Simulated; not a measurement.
# C₄H₁₁InO₂S: one molecule under many settings

Aim: run C₄H₁₁InO₂S under a spread of inputs, and see what each costs and gives.

Method: the settings change from run to run; program: unnamed code, Gaussian basis.

### Step 1. The molecule

The geometry comes from an earlier relaxation with PBE0-D4 in a triple-zeta def2 set; it is a stationary point, not always the lowest conformer. In takes a core potential in def2 sets; no spin-orbit term is included.

SMILES `C[O][In]([SH])[O]C(C)C`, 19 atoms, charge 0, spin multiplicity 1.

Atoms are counted from 1 here; the program's logs count them from 0.

Bond lengths: C1–O2 1.407 Å, C1–H9 1.097 Å, C1–H10 1.097 Å, C1–H11 1.096 Å, O2–In3 1.972 Å, In3–S4 2.363 Å, In3–O5 1.978 Å, S4–H12 1.345 Å, O5–C6 1.410 Å, C6–C7 1.518 Å, C6–C8 1.518 Å, C6–H13 1.100 Å, C7–H14 1.097 Å, C7–H15 1.092 Å, C7–H16 1.093 Å, C8–H17 1.093 Å, C8–H18 1.097 Å, C8–H19 1.092 Å. Angles: O2–C1–H9 111.3°, O2–C1–H10 113.5°, O2–C1–H11 108.6°, H9–C1–H10 107.6°, H9–C1–H11 107.8°, H10–C1–H11 107.8°, C1–O2–In3 121.6°, O2–In3–S4 118.4°, O2–In3–O5 112.1°, S4–In3–O5 129.5°, In3–S4–H12 92.2°, In3–O5–C6 122.7°, O5–C6–C7 111.5°, O5–C6–C8 111.6°, O5–C6–H13 105.3°, C7–C6–C8 111.9°, C7–C6–H13 108.1°, C8–C6–H13 108.1° and more.

### Step 2. LC-wPBE/def2-TZVPP

This run has charge -1, multiplicity 2, restricted open-shell orbitals.

Input file in.yaml:

```yaml
crystal:
  periodic: [false, false, false]
  atoms:
    - {symbol: C, position_ang: [3.298123, -1.242324, 0.505046]}
    - {symbol: O, position_ang: [2.942126, -0.328476, -0.504470]}
    - {symbol: In, position_ang: [1.078062, 0.267698, -0.747780]}
    - {symbol: S, position_ang: [0.583279, 1.697242, -2.563092]}
    - {symbol: O, position_ang: [-0.119246, -0.443465, 0.657492]}
    - {symbol: C, position_ang: [-1.491928, -0.128274, 0.719704]}
    - {symbol: C, position_ang: [-2.235776, -0.635279, -0.502037]}
    - {symbol: C, position_ang: [-1.713497, 1.356473, 0.942041]}
    - {symbol: H, position_ang: [3.255089, -2.276191, 0.139459]}
    - {symbol: H, position_ang: [2.662698, -1.178203, 1.396825]}
    - {symbol: H, position_ang: [4.329699, -1.038785, 0.812869]}
    - {symbol: H, position_ang: [1.860438, 1.688490, -2.985051]}
    - {symbol: H, position_ang: [-1.872754, -0.666520, 1.599652]}
    - {symbol: H, position_ang: [-1.907415, -0.103411, -1.403816]}
    - {symbol: H, position_ang: [-2.050527, -1.701748, -0.644162]}
    - {symbol: H, position_ang: [-3.313665, -0.481515, -0.406463]}
    - {symbol: H, position_ang: [-2.771799, 1.585030, 1.091758]}
    - {symbol: H, position_ang: [-1.373339, 1.933089, 0.072703]}
    - {symbol: H, position_ang: [-1.159569, 1.696159, 1.819333]}
basis:
  gaussian: {orbitals: def2-TZVPP}
total_charge: -1
magnetization: {spin_polarized: false, initial_magnetization: 1}
hamiltonian: {xc: {name: LC-wPBE}}
output: {forces: true}
```

Run with:

```bash
$ dft run in.yaml --threads 2 --pin off --events-out ev --progress --plain --max-ram 22528MiB --backend cuda --devices 0, --max-vram 18GiB
```

The program printed:

```text
Functional definition: LC-wPBE
  name "LC-wPBE"
  cite "Vydrov & Scuseria, J. Chem. Phys. 125, 234109 (2006) doi:10.1063/1.2409292"
  cite "Heyd & Scuseria, J. Chem. Phys. 120, 7274 (2004) doi:10.1063/1.1668634"
  cite "Ernzerhof & Perdew, J. Chem. Phys. 109, 3313 (1998) doi:10.1063/1.476928"
  cite "Perdew, Burke & Ernzerhof, Phys. Rev. Lett. 77, 3865 (1996) doi:10.1103/PhysRevLett.77.3865"
  parent pbe
  parameter omega = 0.4/bohr
  exchange = pbe_x_sr(omega) + exact_x_lr(omega)
  correlation = pbe_c
2343 factors; their error is unknown
757 factors; integrals over basis functions are off by at most 2.5e-5 eV
mean field evaluation 1: about -24421.6423 eV, gradient 5.9e1 eV
mean field evaluation 2: about -24420.5708 eV, gradient 6.9e1 eV
mean field evaluation 4: about -24428.6305 eV, gradient 2.8e0 eV
mean field evaluation 8: about -24428.6607 eV, gradient 1.5e-1 eV
mean field evaluation 16: about -24428.6135 eV, gradient 6.8e-2 eV
mean field evaluation 32: about -24428.6147 eV, gradient 4.6e-4 eV
mean field -24428.61466097 eV, -897.7350304811 hartree, gradient 8.0e-7 eV, S^2 0.750000; 2 other end points of the search recorded, 0 dependent functions left out
the calculation of the forces begins
reference -24428.61466099 eV, -897.7350304816 hartree; 45, 44 occupied and 387, 388 virtual orbitals, 2343 factors
Total energy: -24428.61466099 eV, -897.7350304816 hartree
Atom 0 at     3.298123    -1.242324     0.505046 Å, force     0.046224     0.517314    -0.539579 eV/Å
Atom 1 at     2.942126    -0.328476    -0.504470 Å, force     1.764485    -0.589296     0.881831 eV/Å
Atom 2 at     1.078062     0.267698    -0.747780 Å, force    -0.020006    -1.113280    -0.737920 eV/Å
Atom 3 at     0.583279     1.697242    -2.563092 Å, force    -0.223407     1.795612    -1.678468 eV/Å
Atom 4 at    -0.119246    -0.443465     0.657492 Å, force    -1.626396    -0.137356     1.486036 eV/Å
Atom 5 at    -1.491928    -0.128274     0.719704 Å, force     0.858764    -0.400700     0.283942 eV/Å
Atom 6 at    -2.235776    -0.635279    -0.502037 Å, force    -0.165282     0.090536    -0.226521 eV/Å
Atom 7 at    -1.713497     1.356473     0.942041 Å, force    -0.127620     0.191676    -0.092696 eV/Å
Atom 8 at     3.255089    -2.276191     0.139459 Å, force    -0.002217    -0.063439     0.048266 eV/Å
Atom 9 at     2.662698    -1.178203     1.396825 Å, force    -0.051820    -0.017507     0.018686 eV/Å
Atom 10 at     4.329699    -1.038785     0.812869 Å, force     0.090991    -0.124985     0.146084 eV/Å
Atom 11 at     1.860438     1.688490    -2.985051 Å, force    -0.251753    -0.044224     0.116163 eV/Å
Atom 12 at    -1.872754    -0.666520     1.599652 Å, force    -0.249413     0.058729     0.024153 eV/Å
Atom 13 at    -1.907415    -0.103411    -1.403816 Å, force     0.012510    -0.133763     0.136937 eV/Å
Atom 14 at    -2.050527    -1.701748    -0.644162 Å, force     0.059007     0.098610     0.002349 eV/Å
Atom 15 at    -3.313665    -0.481515    -0.406463 Å, force    -0.075555     0.009997     0.055348 eV/Å
Atom 16 at    -2.771799     1.585030     1.091758 Å, force    -0.056550     0.002701     0.019227 eV/Å
Atom 17 at    -1.373339     1.933089     0.072703 Å, force     0.005824    -0.090900     0.117421 eV/Å
Atom 18 at    -1.159569     1.696159     1.819333 Å, force     0.012212    -0.049727    -0.061260 eV/Å
Dipole moment:    -0.430713     0.008332     0.533091 e Å
```

Wall time 14 s (1 × H100 (card shared with other runs) with 2 threads of AMD EPYC 7R13, shared host); peak host memory 1.1 GiB.

Largest force 2.468 eV/Å.

### Step 3. PBE/def2-TZVPD

This run has finite nuclei, D3(BJ) dispersion.

Changes to in.yaml since step 2:

```diff
@@ -23,6 +23,4 @@
 basis:
-  gaussian: {orbitals: def2-TZVPP}
-total_charge: -1
-magnetization: {spin_polarized: false, initial_magnetization: 1}
-hamiltonian: {xc: {name: LC-wPBE}}
+  gaussian: {orbitals: def2-TZVPD, nuclear_model: gaussian}
+hamiltonian: {xc: {name: PBE}, dispersion: d3bj}
 output: {forces: true}
```

The command is unchanged.

The program printed:

```text
Functional definition: PBE
  name "PBE"
  cite "Perdew, Burke & Ernzerhof, Phys. Rev. Lett. 77, 3865 (1996) doi:10.1103/PhysRevLett.77.3865"
  parent pbe
  parameter kappa = 0.804
  parameter beta = 0.06672455060314922
  exchange = pbe_x(kappa = kappa, mu = beta*pi^2/3)
  correlation = pbe_c(beta = beta)
2349 factors; their error is unknown
mean field evaluation 1: about -24392.9005 eV, gradient 1.1e2 eV
mean field evaluation 2: about -24143.1243 eV, gradient 3.1e2 eV
mean field evaluation 4: about -24419.0835 eV, gradient 2.8e1 eV
mean field evaluation 8: about -24421.0876 eV, gradient 9.8e-1 eV
mean field evaluation 16: about -24421.0211 eV, gradient 3.6e-3 eV
mean field -24421.02113107 eV, -897.4559734042 hartree, gradient 1.3e-5 eV, S^2 0.000000; 0 other end points of the search recorded, 0 dependent functions left out
the calculation of the forces begins
reference -24421.02121363 eV, -897.4559764384 hartree; 44, 44 occupied and 385, 385 virtual orbitals, 2349 factors
Total energy: -24421.48199337 eV, -897.4729097814 hartree
Atom 0 at     3.298123    -1.242324     0.505046 Å, force     0.007732    -0.184004     0.211467 eV/Å
Atom 1 at     2.942126    -0.328476    -0.504470 Å, force     0.407310     0.216756    -0.352443 eV/Å
Atom 2 at     1.078062     0.267698    -0.747780 Å, force    -0.132894     0.184847    -0.239898 eV/Å
Atom 3 at     0.583279     1.697242    -2.563092 Å, force    -0.323756     0.204611    -0.169440 eV/Å
Atom 4 at    -0.119246    -0.443465     0.657492 Å, force     0.239833    -0.390802     0.449863 eV/Å
Atom 5 at    -1.491928    -0.128274     0.719704 Å, force    -0.254620     0.142560    -0.103100 eV/Å
Atom 6 at    -2.235776    -0.635279    -0.502037 Å, force    -0.042596    -0.028796    -0.015425 eV/Å
Atom 7 at    -1.713497     1.356473     0.942041 Å, force    -0.026780     0.033767     0.031051 eV/Å
Atom 8 at     3.255089    -2.276191     0.139459 Å, force    -0.006140    -0.254585    -0.074807 eV/Å
Atom 9 at     2.662698    -1.178203     1.396825 Å, force    -0.127568    -0.003150     0.219752 eV/Å
Atom 10 at     4.329699    -1.038785     0.812869 Å, force     0.246174     0.056945     0.069513 eV/Å
Atom 11 at     1.860438     1.688490    -2.985051 Å, force     0.266463    -0.001306    -0.089139 eV/Å
Atom 12 at    -1.872754    -0.666520     1.599652 Å, force    -0.069156    -0.143823     0.223950 eV/Å
Atom 13 at    -1.907415    -0.103411    -1.403816 Å, force     0.074218     0.114513    -0.181762 eV/Å
Atom 14 at    -2.050527    -1.701748    -0.644162 Å, force     0.033551    -0.232598    -0.038550 eV/Å
Atom 15 at    -3.313665    -0.481515    -0.406463 Å, force    -0.245186     0.028942     0.015123 eV/Å
Atom 16 at    -2.771799     1.585030     1.091758 Å, force    -0.236564     0.060001     0.037072 eV/Å
Atom 17 at    -1.373339     1.933089     0.072703 Å, force     0.073430     0.112650    -0.183936 eV/Å
Atom 18 at    -1.159569     1.696159     1.819333 Å, force     0.116550     0.083471     0.190709 eV/Å
Dipole moment:    -0.237568    -0.007390     0.068314 e Å
```

Run time: 6 s. Hardware: 1 × H100 (card shared with other runs) with 2 threads of AMD EPYC 7R13, shared host; peak host memory 0.97 GiB.

Largest force 0.642 eV/Å, dipole 1.19 D.

### Step 4. RPBE/ANO-RCC-VTZP

Options: multiplicity 3, atoms shaken by 0.03 Å, a grid of angular degree 47, the search for lower states set to light.

Input file in.yaml:

```yaml
crystal:
  periodic: [false, false, false]
  atoms:
    - {symbol: C, position_ang: [3.298456, -1.234231, 0.543990]}
    - {symbol: O, position_ang: [2.888020, -0.299407, -0.486553]}
    - {symbol: In, position_ang: [1.094123, 0.284169, -0.738195]}
    - {symbol: S, position_ang: [0.619047, 1.637435, -2.531027]}
    - {symbol: O, position_ang: [-0.078517, -0.446218, 0.673113]}
    - {symbol: C, position_ang: [-1.479933, -0.101271, 0.756421]}
    - {symbol: C, position_ang: [-2.225646, -0.626818, -0.556609]}
    - {symbol: C, position_ang: [-1.732082, 1.361372, 0.938387]}
    - {symbol: H, position_ang: [3.261288, -2.292299, 0.098442]}
    - {symbol: H, position_ang: [2.646635, -1.177715, 1.451466]}
    - {symbol: H, position_ang: [4.367258, -1.007054, 0.825611]}
    - {symbol: H, position_ang: [1.813331, 1.663965, -2.956018]}
    - {symbol: H, position_ang: [-1.880768, -0.661062, 1.615945]}
    - {symbol: H, position_ang: [-1.968337, -0.058922, -1.360930]}
    - {symbol: H, position_ang: [-2.059547, -1.694679, -0.616993]}
    - {symbol: H, position_ang: [-3.322919, -0.426072, -0.418965]}
    - {symbol: H, position_ang: [-2.790720, 1.564906, 1.157210]}
    - {symbol: H, position_ang: [-1.432021, 1.948445, 0.124057]}
    - {symbol: H, position_ang: [-1.171927, 1.709247, 1.830579]}
basis:
  gaussian: {orbitals: ANO-RCC-VTZP, final_grid: {core_spheres: 20, valence_spheres: 16, degree: 47}}
magnetization: {spin_polarized: true, initial_magnetization: 2}
hamiltonian: {xc: {name: RPBE}}
scf: {lower_state_search: light}
```

Same command.

The program printed:

```text
Functional definition: RPBE
  name "RPBE"
  cite "Hammer, Hansen & Nørskov, Phys. Rev. B 59, 7413 (1999) doi:10.1103/PhysRevB.59.7413"
  cite "Perdew, Burke & Ernzerhof, Phys. Rev. Lett. 77, 3865 (1996) doi:10.1103/PhysRevLett.77.3865"
  parameter kappa = 0.804
  parameter beta = 0.06672455060314922
  exchange = rpbe_x(kappa = kappa, mu = beta*pi^2/3)
  correlation = pbe_c(beta = beta)
2871 factors; their error is unknown
mean field evaluation 1: about -179287.4622 eV, gradient 8.1e1 eV
mean field evaluation 2: about -178780.3858 eV, gradient 2.8e2 eV
mean field evaluation 4: about -179288.3435 eV, gradient 7.7e1 eV
mean field evaluation 8: about -179316.3070 eV, gradient 1.6e1 eV
mean field evaluation 16: about -179317.1929 eV, gradient 9.5e0 eV
mean field evaluation 32: about -179317.6893 eV, gradient 7.5e-5 eV
mean field evaluation 64: about -179317.6206 eV, gradient 8.9e-1 eV
mean field evaluation 96: about -179316.2563 eV, gradient 2.4e0 eV
mean field evaluation 128: about -179317.6363 eV, gradient 2.5e0 eV
mean field -179317.68927811 eV, -6589.8035350753 hartree, gradient 2.8e-6 eV, S^2 2.002856; 10 other end points of the search recorded, 0 dependent functions left out
reference -179317.68940196 eV, -6589.8035396266 hartree; 59, 57 occupied and 377, 379 virtual orbitals, 2871 factors
Total energy: -179317.68940196 eV, -6589.8035396266 hartree
Relativity: scalar
```

It took 43 s on 1 × H100 (card shared with other runs) with 2 threads of AMD EPYC 7R13, shared host; peak host memory 1.6 GiB.

⟨S²⟩ 2.003.

### Step 5. PBE-QIDH/def2-TZVP

This run has atoms shaken by 0.03 Å, relativity set to scalar, the search for lower states set to full.

Input file in.yaml:

```yaml
crystal:
  periodic: [false, false, false]
  atoms:
    - {symbol: C, position_ang: [3.305462, -1.248024, 0.502298]}
    - {symbol: O, position_ang: [2.953878, -0.315251, -0.470161]}
    - {symbol: In, position_ang: [1.096159, 0.253197, -0.701535]}
    - {symbol: S, position_ang: [0.562987, 1.710870, -2.567623]}
    - {symbol: O, position_ang: [-0.101370, -0.471135, 0.632893]}
    - {symbol: C, position_ang: [-1.511454, -0.176219, 0.719428]}
    - {symbol: C, position_ang: [-2.258010, -0.611970, -0.527507]}
    - {symbol: C, position_ang: [-1.722503, 1.319479, 0.957215]}
    - {symbol: H, position_ang: [3.294696, -2.264003, 0.171093]}
    - {symbol: H, position_ang: [2.665200, -1.144333, 1.380890]}
    - {symbol: H, position_ang: [4.351137, -1.025977, 0.783450]}
    - {symbol: H, position_ang: [1.841093, 1.708203, -3.001715]}
    - {symbol: H, position_ang: [-1.809070, -0.710233, 1.626400]}
    - {symbol: H, position_ang: [-1.915702, -0.112782, -1.388932]}
    - {symbol: H, position_ang: [-2.116498, -1.640349, -0.613905]}
    - {symbol: H, position_ang: [-3.321632, -0.499847, -0.418439]}
    - {symbol: H, position_ang: [-2.820669, 1.612342, 1.098194]}
    - {symbol: H, position_ang: [-1.377867, 1.933711, 0.083808]}
    - {symbol: H, position_ang: [-1.166923, 1.744708, 1.759827]}
basis:
  gaussian: {orbitals: def2-TZVP}
hamiltonian: {xc: {name: PBE-QIDH}, pseudopotentials: {relativity: scalar}}
scf: {lower_state_search: full}
output: {forces: true}
```

Launched as before.

The program printed:

```text
Functional definition: PBE-QIDH
  name "PBE-QIDH"
  cite "Brémond, Sancho-García, Pérez-Jiménez & Adamo, J. Chem. Phys. 141, 031101 (2014) doi:10.1063/1.4890314"
  cite "Perdew, Burke & Ernzerhof, Phys. Rev. Lett. 77, 3865 (1996) doi:10.1103/PhysRevLett.77.3865"
  parameter a = 3^(-1/3)
  parameter c = 1/3
  exchange = (1 - a)*pbe_x + a*exact_x
  correlation = (1 - c)*pbe_c + c*(mp2_os + mp2_ss)
2457 factors; integrals over basis functions are off by at most 1.3e-3 eV
mean field evaluation 1: about -24417.5533 eV, gradient 6.7e1 eV
mean field evaluation 2: about -24417.7432 eV, gradient 6.7e1 eV
mean field evaluation 4: about -24426.7239 eV, gradient 9.7e0 eV
mean field evaluation 8: about -24426.9094 eV, gradient 6.5e-1 eV
mean field evaluation 16: about -24426.9104 eV, gradient 5.5e-4 eV
mean field -24426.91042190 eV, -897.6724008501 hartree, gradient 2.4e-6 eV, S^2 0.000000; 0 other end points of the search recorded, 0 dependent functions left out
15 core orbitals not correlated: weight in the atoms' cores, before any rotation towards them, 1.000 or more for the frozen orbitals, at most 0.000 for the correlated occupied ones
reference -24426.91044186 eV, -897.6724015836 hartree; 29, 29 occupied and 295, 295 virtual orbitals, 2457 factors
second order -49.34204346 eV of doubles, -0.00000000 eV of singles
the calculation of the forces begins
Total energy: -24443.35778968 eV, -898.2768304676 hartree
Relativity: scalar
Atom 0 at     3.305462    -1.248024     0.502298 Å, force     0.766305     1.053761     0.856490 eV/Å
Atom 1 at     2.953878    -0.315251    -0.470161 Å, force    -0.173402     0.105498    -0.670379 eV/Å
Atom 2 at     1.096159     0.253197    -0.701535 Å, force     0.078962     0.750772    -1.157318 eV/Å
Atom 3 at     0.562987     1.710870    -2.567623 Å, force     0.511143    -0.508420     0.568124 eV/Å
Atom 4 at    -0.101370    -0.471135     0.632893 Å, force    -1.274826    -0.089530     0.313734 eV/Å
Atom 5 at    -1.511454    -0.176219     0.719428 Å, force     0.941084     1.161084     0.131592 eV/Å
Atom 6 at    -2.258010    -0.611970    -0.527507 Å, force    -0.170757     0.086096     1.970785 eV/Å
Atom 7 at    -1.722503     1.319479     0.957215 Å, force    -1.394844     0.939868    -1.283994 eV/Å
Atom 8 at     3.294696    -2.264003     0.171093 Å, force    -0.264524    -0.723826    -0.454396 eV/Å
Atom 9 at     2.665200    -1.144333     1.380890 Å, force     0.187181    -0.279540     0.159382 eV/Å
Atom 10 at     4.351137    -1.025977     0.783450 Å, force    -0.450872    -0.161580     0.146474 eV/Å
Atom 11 at     1.841093     1.708203    -3.001715 Å, force    -0.319280    -0.012843     0.124297 eV/Å
Atom 12 at    -1.809070    -0.710233     1.626400 Å, force    -0.349193    -0.113283    -0.328226 eV/Å
Atom 13 at    -1.915702    -0.112782    -1.388932 Å, force     0.398746     0.707854    -1.050559 eV/Å
Atom 14 at    -2.116498    -1.640349    -0.613905 Å, force     0.424918    -1.825129    -0.534082 eV/Å
Atom 15 at    -3.321632    -0.499847    -0.418439 Å, force    -0.452880     0.451415     0.031959 eV/Å
Atom 16 at    -2.820669     1.612342     1.098194 Å, force     1.511454    -0.645140    -0.144289 eV/Å
Atom 17 at    -1.377867     1.933711     0.083808 Å, force    -0.352783    -0.735669     0.328725 eV/Å
Atom 18 at    -1.166923     1.744708     1.759827 Å, force     0.383569    -0.161388     0.991680 eV/Å
Dipole moment:    -0.251577    -0.052227     0.116046 e Å
```

Run time: 12 s. Hardware: 1 × H100 (card shared with other runs) with 2 threads of AMD EPYC 7R13, shared host; peak host memory 2.1 GiB.

Largest force 2.116 eV/Å, dipole 1.35 D.

### Step 6. MP2/def2-TZVPD

This run has multiplicity 3, relativity set to none.

Input file in.yaml:

```yaml
crystal:
  periodic: [false, false, false]
  atoms:
    - {symbol: C, position_ang: [3.298123, -1.242324, 0.505046]}
    - {symbol: O, position_ang: [2.942126, -0.328476, -0.504470]}
    - {symbol: In, position_ang: [1.078062, 0.267698, -0.747780]}
    - {symbol: S, position_ang: [0.583279, 1.697242, -2.563092]}
    - {symbol: O, position_ang: [-0.119246, -0.443465, 0.657492]}
    - {symbol: C, position_ang: [-1.491928, -0.128274, 0.719704]}
    - {symbol: C, position_ang: [-2.235776, -0.635279, -0.502037]}
    - {symbol: C, position_ang: [-1.713497, 1.356473, 0.942041]}
    - {symbol: H, position_ang: [3.255089, -2.276191, 0.139459]}
    - {symbol: H, position_ang: [2.662698, -1.178203, 1.396825]}
    - {symbol: H, position_ang: [4.329699, -1.038785, 0.812869]}
    - {symbol: H, position_ang: [1.860438, 1.688490, -2.985051]}
    - {symbol: H, position_ang: [-1.872754, -0.666520, 1.599652]}
    - {symbol: H, position_ang: [-1.907415, -0.103411, -1.403816]}
    - {symbol: H, position_ang: [-2.050527, -1.701748, -0.644162]}
    - {symbol: H, position_ang: [-3.313665, -0.481515, -0.406463]}
    - {symbol: H, position_ang: [-2.771799, 1.585030, 1.091758]}
    - {symbol: H, position_ang: [-1.373339, 1.933089, 0.072703]}
    - {symbol: H, position_ang: [-1.159569, 1.696159, 1.819333]}
basis:
  gaussian: {orbitals: def2-TZVPD}
magnetization: {spin_polarized: true, initial_magnetization: 2}
hamiltonian: {xc: {name: HF}, pseudopotentials: {relativity: none}}
correlation: {method: mp2}
```

Launched as before.

The program printed:

```text
Functional definition: HF
  name "HF"
  cite "Fock, Z. Phys. 61, 126 (1930) doi:10.1007/BF01340294"
  parent pbe
  exchange = exact_x
  correlation = 0
3067 factors; integrals over basis functions are off by at most 9.6e-4 eV
mean field evaluation 1: about -24325.9692 eV, gradient 4.6e1 eV
mean field evaluation 2: about -24325.9723 eV, gradient 4.6e1 eV
mean field evaluation 4: about -24336.1843 eV, gradient 7.2e0 eV
mean field evaluation 8: about -24336.6726 eV, gradient 2.4e-1 eV
mean field evaluation 16: about -24336.6714 eV, gradient 8.0e-2 eV
mean field evaluation 32: about -24336.5282 eV, gradient 1.6e0 eV
mean field evaluation 64: about -24336.4551 eV, gradient 1.9e0 eV
mean field evaluation 96: about -24336.9512 eV, gradient 1.6e-2 eV
mean field evaluation 128: about -24336.9640 eV, gradient 3.6e-1 eV
mean field evaluation 160: about -24335.7718 eV, gradient 5.6e0 eV
mean field evaluation 192: about -24336.9868 eV, gradient 3.0e-1 eV
mean field evaluation 224: about -24336.6666 eV, gradient 3.9e-2 eV
mean field evaluation 256: about -24336.6701 eV, gradient 9.9e-2 eV
mean field -24337.11570340 eV, -894.3725058106 hartree, gradient 4.4e-6 eV, S^2 2.019456; 17 other end points of the search recorded, 0 dependent functions left out
15 core orbitals not correlated: weight in the atoms' cores, before any rotation towards them, 1.000 or more for the frozen orbitals, at most 0.000 for the correlated occupied ones
reference -24337.11570340 eV, -894.3725058106 hartree; 30, 28 occupied and 384, 386 virtual orbitals, 3067 factors
second order -43.06838167 eV of doubles, -0.00000000 eV of singles
Total energy: -24380.18408508 eV, -895.9552396443 hartree
```

Run time: 58 s. Hardware: 1 × H100 (card shared with other runs) with 2 threads of AMD EPYC 7R13, shared host; peak host memory 1.1 GiB.

⟨S²⟩ 2.019.

[end of part 1 of 2]
